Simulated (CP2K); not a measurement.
# SeO2 (selenium dioxide): PBE/DZVP-MOLOPT-SR-GTH (core potential), part 2 of 2

CP2K 2026.2. The steps go on from the part before.

## 3. The doublet cation, same level

Contents of molecule.inp:

```
&GLOBAL
    PROJECT molecule
    RUN_TYPE ENERGY
    PRINT_LEVEL MEDIUM
&END

&FORCE_EVAL
    METHOD QUICKSTEP
    &DFT
        BASIS_SET_FILE_NAME BASIS_MOLOPT
        POTENTIAL_FILE_NAME GTH_POTENTIALS
        CHARGE 1
        MULTIPLICITY 2
        SPIN_POLARIZED T
        &QS
            METHOD GPW
            EPS_DEFAULT 1.0E-10
        &END
        &MGRID
            CUTOFF 400
            REL_CUTOFF 50
            NGRIDS 4
        &END
        &POISSON
            PERIODIC NONE
            POISSON_SOLVER MULTIPOLE
        &END
        &SCF
            SCF_GUESS ATOMIC
            EPS_SCF 1.0E-06
            MAX_SCF 50
            &OT
                MINIMIZER DIIS
                PRECONDITIONER FULL_ALL
            &END
            &OUTER_SCF
                EPS_SCF 1.0E-06
                MAX_SCF 10
            &END
        &END
        &XC
            &XC_FUNCTIONAL PBE
            &END
        &END
        &PRINT
            &MOMENTS
                PERIODIC F
                REFERENCE COM
                MAX_MOMENT 1
            &END
            &MO_CUBES
                NLUMO 1
                NHOMO -1
                WRITE_CUBE F
            &END
            &HIRSHFELD OFF
            &END
        &END
    &END
    &SUBSYS
        &CELL
            ABC 8 9.7 7.4
            PERIODIC NONE
        &END
        &COORD
            O      0.450000    -1.291360     0.094840
            Se    -0.515880    -0.067700    -0.261270
            O      0.065880     1.359070     0.166440
        &END
        &TOPOLOGY
            &CENTER_COORDINATES
            &END
        &END
        &KIND O
            BASIS_SET DZVP-MOLOPT-SR-GTH-q6
            POTENTIAL GTH-PBE-q6
        &END
        &KIND Se
            BASIS_SET DZVP-MOLOPT-SR-GTH-q6
            POTENTIAL GTH-PBE-q6
        &END
    &END
&END
```

On the command line:

```bash
$ OMP_NUM_THREADS=1 cp2k.psmp -i molecule.inp -o molecule.out
```

Log:

```text
CP2K| version string:                                       CP2K version 2026.2
 CP2K| Input file name                                              molecule.inp

 GLOBAL| Basis set file name                                        BASIS_MOLOPT
 GLOBAL| Potential file name                                      GTH_POTENTIALS
 GLOBAL| Coordinate file name                                      __STD_INPUT__
 GLOBAL| Method name                                                        CP2K
 GLOBAL| Project name                                                   molecule
 GLOBAL| Run type                                                         ENERGY
 GLOBAL| FFT library                                                       FFTW3
 GLOBAL| Diagonalization library                                       ScaLAPACK
 GLOBAL| Global print level                                               MEDIUM
 GLOBAL| Total number of message passing processes                             1
 GLOBAL| Number of threads for this process                                    1
 GLOBAL| CPU model name                                                  UNKNOWN

 CELL| Volume [angstrom^3]:                                           574.240000
 CELL| Vector a [angstrom]:       8.000     0.000     0.000   |a| =     8.000000
 CELL| Vector b [angstrom]:       0.000     9.700     0.000   |b| =     9.700000
 CELL| Vector c [angstrom]:       0.000     0.000     7.400   |c| =     7.400000
 CELL| Angle (b,c), alpha [degree]:                                    90.000000
 CELL| Angle (a,c), beta  [degree]:                                    90.000000
 CELL| Angle (a,b), gamma [degree]:                                    90.000000
 CELL| Numerically orthorhombic:                                             YES
 CELL| Periodicity                                                          NONE

 GENERATE|  Preliminary Number of Bonds generated:                             0
 GENERATE|  Achieved consistency in connectivity generation.

 PW_GRID| Information for grid number                                          1
 PW_GRID| Cutoff [a.u.]                                                     33.8
 PW_GRID| spherical cutoff:                                                   NO
 PW_GRID|   Bounds   1              0      49                Points:          50
 PW_GRID|   Bounds   2              0      49                Points:          50
 PW_GRID|   Bounds   3              0      49                Points:          50
 PW_GRID| Volume element (a.u.^3)  0.3100E-01     Volume (a.u.^3)      3875.1637
 PW_GRID| Grid span                                                    HALFSPACE

 DFT| Spin unrestricted (spin-polarized) Kohn-Sham calculation               UKS
 DFT| Multiplicity                                                             2
 DFT| Number of spin states                                                    2
 DFT| Charge                                                                   1
 DFT| Self-interaction correction (SIC)                                       NO
 DFT| Cutoffs: density                                              1.000000E-10
 DFT|          gradient                                             1.000000E-10
 DFT|          tau                                                  1.000000E-10
 DFT|          cutoff_smoothing_range                               0.000000E+00
 DFT| XC density smoothing                                                  NONE
 DFT| XC derivatives                                                          PW

 FUNCTIONAL| PBE:

 QS| Method:                                                                 GPW
 QS| Density plane wave grid type                        NON-SPHERICAL FULLSPACE
 QS| Number of grid levels:                                                    4
 QS| Density cutoff [a.u.]:                                                200.0
 QS| Multi grid cutoff [a.u.]: 1) grid level                               200.0
 QS|                           2) grid level                                66.7
 QS|                           3) grid level                                22.2
 QS|                           4) grid level                                 7.4
 QS| Grid level progression factor:                                          3.0
 QS| Relative density cutoff [a.u.]:                                        25.0
 QS| Interaction thresholds: eps_pgf_orb:                                1.0E-05
 QS|                         eps_filter_matrix:                          0.0E+00
 QS|                         eps_core_charge:                            1.0E-12
 QS|                         eps_rho_gspace:                             1.0E-10
 QS|                         eps_rho_rspace:                             1.0E-10
 QS|                         eps_gvg_rspace:                             1.0E-05
 QS|                         eps_ppl:                                    1.0E-02
 QS|                         eps_ppnl:                                   1.0E-07

 ATOMIC KIND INFORMATION

  1. Atomic kind: O                                     Number of atoms:       2

     Orbital Basis Set                                     DZVP-MOLOPT-SR-GTH-q6

       Number of orbital shell sets:                                           1
       Number of orbital shells:                                               5
       Number of primitive Cartesian functions:                                5
[... 142 lines left out ...]
  Decoupling Energy:                                               0.1083885325
[... 9 lines left out ...]
  Decoupling Energy:                                               0.1075628787
[... 9 lines left out ...]
  Decoupling Energy:                                               0.1074853290
[... 9 lines left out ...]
  Decoupling Energy:                                               0.1074788428
[... 9 lines left out ...]
  Decoupling Energy:                                               0.1074800536
[... 9 lines left out ...]
  Decoupling Energy:                                               0.1074808333
[... 9 lines left out ...]
  Decoupling Energy:                                               0.1074812672
[... 9 lines left out ...]
  Decoupling Energy:                                               0.1074811387
[... 9 lines left out ...]
  Decoupling Energy:                                               0.1074793361
[... 9 lines left out ...]
  Decoupling Energy:                                               0.1074782588
[... 17 lines left out ...]
  Total energy:                                               -40.94893713896867
[... 20 lines left out ...]
  Decoupling Energy:                                               0.1074766681
[... 9 lines left out ...]
  Decoupling Energy:                                               0.1074785336
[... 9 lines left out ...]
  Decoupling Energy:                                               0.1074801410
[... 9 lines left out ...]
  Decoupling Energy:                                               0.1074890839
[... 9 lines left out ...]
  Decoupling Energy:                                               0.1074788382
[... 9 lines left out ...]
  Decoupling Energy:                                               0.1074744637
[... 9 lines left out ...]
  Decoupling Energy:                                               0.1074777165
[... 9 lines left out ...]
  Decoupling Energy:                                               0.1074747846
[... 9 lines left out ...]
  Decoupling Energy:                                               0.1074737123
[... 9 lines left out ...]
  Decoupling Energy:                                               0.1074794223
[... 17 lines left out ...]
  Exchange-correlation energy:                                 -8.61934006200500
[... 20 lines left out ...]
  Decoupling Energy:                                               0.1074787928
[... 9 lines left out ...]
  Decoupling Energy:                                               0.1074761565
[... 9 lines left out ...]
  Decoupling Energy:                                               0.1074755958
[... 9 lines left out ...]
  Decoupling Energy:                                               0.1074768864
[... 9 lines left out ...]
  Decoupling Energy:                                               0.1075000888
[... 9 lines left out ...]
  Decoupling Energy:                                               0.1074885992
[... 9 lines left out ...]
  Decoupling Energy:                                               0.1074815285
[... 9 lines left out ...]
  Decoupling Energy:                                               0.1074828070
[... 9 lines left out ...]
  Decoupling Energy:                                               0.1074819375
[... 9 lines left out ...]
  Decoupling Energy:                                               0.1074830357
[... 18 lines left out ...]
  Hartree energy:                                              43.04463073473669
[... 19 lines left out ...]
  Decoupling Energy:                                               0.1074825983
[... 9 lines left out ...]
  Decoupling Energy:                                               0.1074825854
[... 9 lines left out ...]
  Decoupling Energy:                                               0.1074823154
[... 9 lines left out ...]
  Decoupling Energy:                                               0.1074810263
[... 9 lines left out ...]
  Decoupling Energy:                                               0.1074888737
[... 9 lines left out ...]
  Decoupling Energy:                                               0.1074862425
[... 9 lines left out ...]
  Decoupling Energy:                                               0.1074860744
[... 9 lines left out ...]
  Decoupling Energy:                                               0.1074856122
[... 9 lines left out ...]
  Decoupling Energy:                                               0.1074877844
[... 1 line left out ...]
  Decoupling Energy:                                               0.1074877499
    42 OT DIIS     0.15E+00    0.9     0.00000786       -40.9484766767 -7.00E-09
  Decoupling Energy:                                               0.1074878592
    43 OT DIIS     0.15E+00    0.9     0.00000503       -40.9484766822 -5.51E-09
  Decoupling Energy:                                               0.1074879172
    44 OT DIIS     0.15E+00    0.9     0.00000345       -40.9484766925 -1.03E-08
  Decoupling Energy:                                               0.1074879599
    45 OT DIIS     0.15E+00    0.9     0.00000220       -40.9484766965 -4.02E-09
  Decoupling Energy:                                               0.1074880327
    46 OT SD       0.15E+00    0.9     0.00000101       -40.9484766997 -3.22E-09
  Decoupling Energy:                                               0.1074880290
    47 OT SD       0.15E+00    0.9     0.00000093       -40.9484766998 -9.76E-11

  *** SCF run converged in    47 steps ***

  Electronic density on regular grids:        -17.0000000010       -0.0000000010
  Core density on regular grids:               17.9999999987       -0.0000000013
  Total charge density on r-space grids:        0.9999999977
  Total charge density g-space grids:           0.9999999977

  Overlap energy of the core charge distribution:               0.00000218223421
  Self energy of the core charge distribution:               -102.96498769497738
  Core Hamiltonian energy:                                     27.59100522785819
  Hartree energy:                                              43.04425774683238
  Exchange-correlation energy:                                 -8.61875416176944

  Total energy:                                               -40.94847669982204

  outer SCF iter =    4 RMS gradient =   0.93E-06 energy =        -40.9484766998
  outer SCF loop converged in   4 iterations or  197 steps

  Integrated spin density:                                          1.0000000000
  Integrated absolute spin density:                                 1.1738947897
  Ideal and single determinant S**2 :                    0.750000       0.762516

 !-----------------------------------------------------------------------------!
                     Mulliken Population Analysis

 #  Atom  Element  Kind  Atomic population (alpha,beta) Net charge  Spin moment
       1     O        1         3.271448     2.708716     0.019835     0.562732
       2     Se       2         2.459565     2.578956     0.961479    -0.119391
       3     O        1         3.268987     2.712327     0.018686     0.556659
 # Total charge and spin        9.000000     8.000000     1.000000     1.000000

 !-----------------------------------------------------------------------------!

 ELECTRIC/MAGNETIC MOMENTS
  Reference Point [Bohr]              7.06798714      9.02860481      6.80143762
  Charges
    Electronic=    -17.00000000    Core=    18.00000000    Total=     1.00000000
  Dipoles are based on the traditional operator.
  Dipole moment [Debye]
    X= -0.1399283E+01 Y= -0.1962456E+00 Z= -0.7134313E+00  Total=      1.5828736

  Eigenvalues of the occupied subspace spin            1
 ---------------------------------------------
      -1.33690167     -1.26077562     -0.91395998     -0.73478551
      -0.72962364     -0.70964602     -0.65228707     -0.62989551
      -0.60084672
 Fermi Energy [eV] :  -16.349871

  Eigenvalues of the occupied subspace spin            2
 ---------------------------------------------
      -1.31604829     -1.23080242     -0.90148269     -0.71708986
      -0.70419550     -0.69480158     -0.61561747     -0.57888683
 Fermi Energy [eV] :  -15.752312

  Using OT eigensolver for additional unoccupied orbitals spin            1
  Lowest Eigenvalues of the unoccupied subspace spin            1
 -----------------------------------------------------
 OT| Eigensolver reached convergence in 69 iterations
      -0.47317983

  Using OT eigensolver for additional unoccupied orbitals spin            2
  Lowest Eigenvalues of the unoccupied subspace spin            2
 -----------------------------------------------------
 OT| Eigensolver reached convergence in 73 iterations
      -0.57568323

 HOMO - LUMO gap [eV] :    3.473993
 HOMO - LUMO gap [eV] :    0.087174

 ENERGY| Total FORCE_EVAL ( QS ) energy [hartree]            -40.948476699822038

 MEMORY| Estimated peak process memory [MiB]                                 647

 -------------------------------------------------------------------------------
 ----                             MULTIGRID INFO                            ----
 -------------------------------------------------------------------------------
 count for grid        1:           3704          cutoff [a.u.]          200.00
 count for grid        2:           3100          cutoff [a.u.]           66.67
 count for grid        3:           1258          cutoff [a.u.]           22.22
 count for grid        4:            343          cutoff [a.u.]            7.41
 total gridlevel count  :           8405

 -------------------------------------------------------------------------------
 -                                                                             -
 -                                T I M I N G                                  -
 -                                                                             -
 -------------------------------------------------------------------------------
 SUBROUTINE                       CALLS  ASD         SELF TIME        TOTAL TIME
                                MAXIMUM       AVERAGE  MAXIMUM  AVERAGE  MAXIMUM
 CP2K                                 1  1.0    0.076    0.076  177.767  177.767
 qs_energies                          1  2.0    0.000    0.000  177.479  177.479
 scf_env_do_scf                       1  3.0    0.000    0.000  176.828  176.828
 scf_env_do_scf_inner_loop          197  4.0    0.013    0.013  173.706  173.706
 qs_ks_update_qs_env                201  5.0    0.001    0.001  149.484  149.484
 rebuild_ks_matrix                  197  6.0    0.000    0.000  149.474  149.474
 qs_ks_build_kohn_sham_matrix       197  7.0    0.019    0.019  149.474  149.474
 qs_vxc_create                      197  8.0    0.003    0.003  123.634  123.634
 xc_vxc_pw_create                   197  9.0    2.123    2.123  123.630  123.630
 fft_wrap_pw1pw2                   6512 10.4    0.085    0.085  102.897  102.897
 fft_wrap_pw1pw2_200               4142 11.9    0.762    0.762   99.080   99.080
 xc_rho_set_and_dset_create         197 10.0    1.975    1.975   73.647   73.647
 fft3d_s                           6513 12.4   66.007   66.007   66.024   66.024
 xc_pw_derive                      2364 11.0    0.014    0.014   63.775   63.775
 xc_pw_divergence                   394 10.0    0.007    0.007   46.427   46.427
 -------------------------------------------------------------------------------

 -------------------------------------------------------------------------------
```

It took 3 min on 1 thread of Arm Neoverse V2, shared host; peak memory 0.63 GiB.

## 4. Outcome

What follows sums up all 2 parts.

Level: PBE/DZVP-MOLOPT-SR-GTH (core potential).

| quantity | value |
| --- | --- |
| singlet SeO2: total energy | -41.37800 Eh |
| singlet SeO2: dipole moment | 2.68 D |
| singlet SeO2: HOMO energy | -7.46 eV |
| singlet SeO2: LUMO energy | -4.69 eV |
| singlet SeO2: HOMO–LUMO gap | 2.78 eV |
| doublet cation: total energy | -40.94848 Eh |
| doublet cation: HOMO energy (highest over α and β) | -15.75 eV |
| doublet cation: LUMO energy (lowest over α and β) | -15.67 eV |
| doublet cation: ⟨S²⟩ | 0.763 |
| vertical ionisation energy (to the doublet cation) | 11.688 eV |

In words: Removing an electron at fixed nuclei costs 11.69 eV (1128 kJ/mol). −ε(HOMO) before ionisation, 7.46 eV, is 4.22 eV below this ionisation energy. At PBE/DZVP-MOLOPT-SR-GTH: Experiment gives 2.62 D for the dipole moment (NIST CCCBDB), so the computed value is 0.06 D (2.2 %) too high.
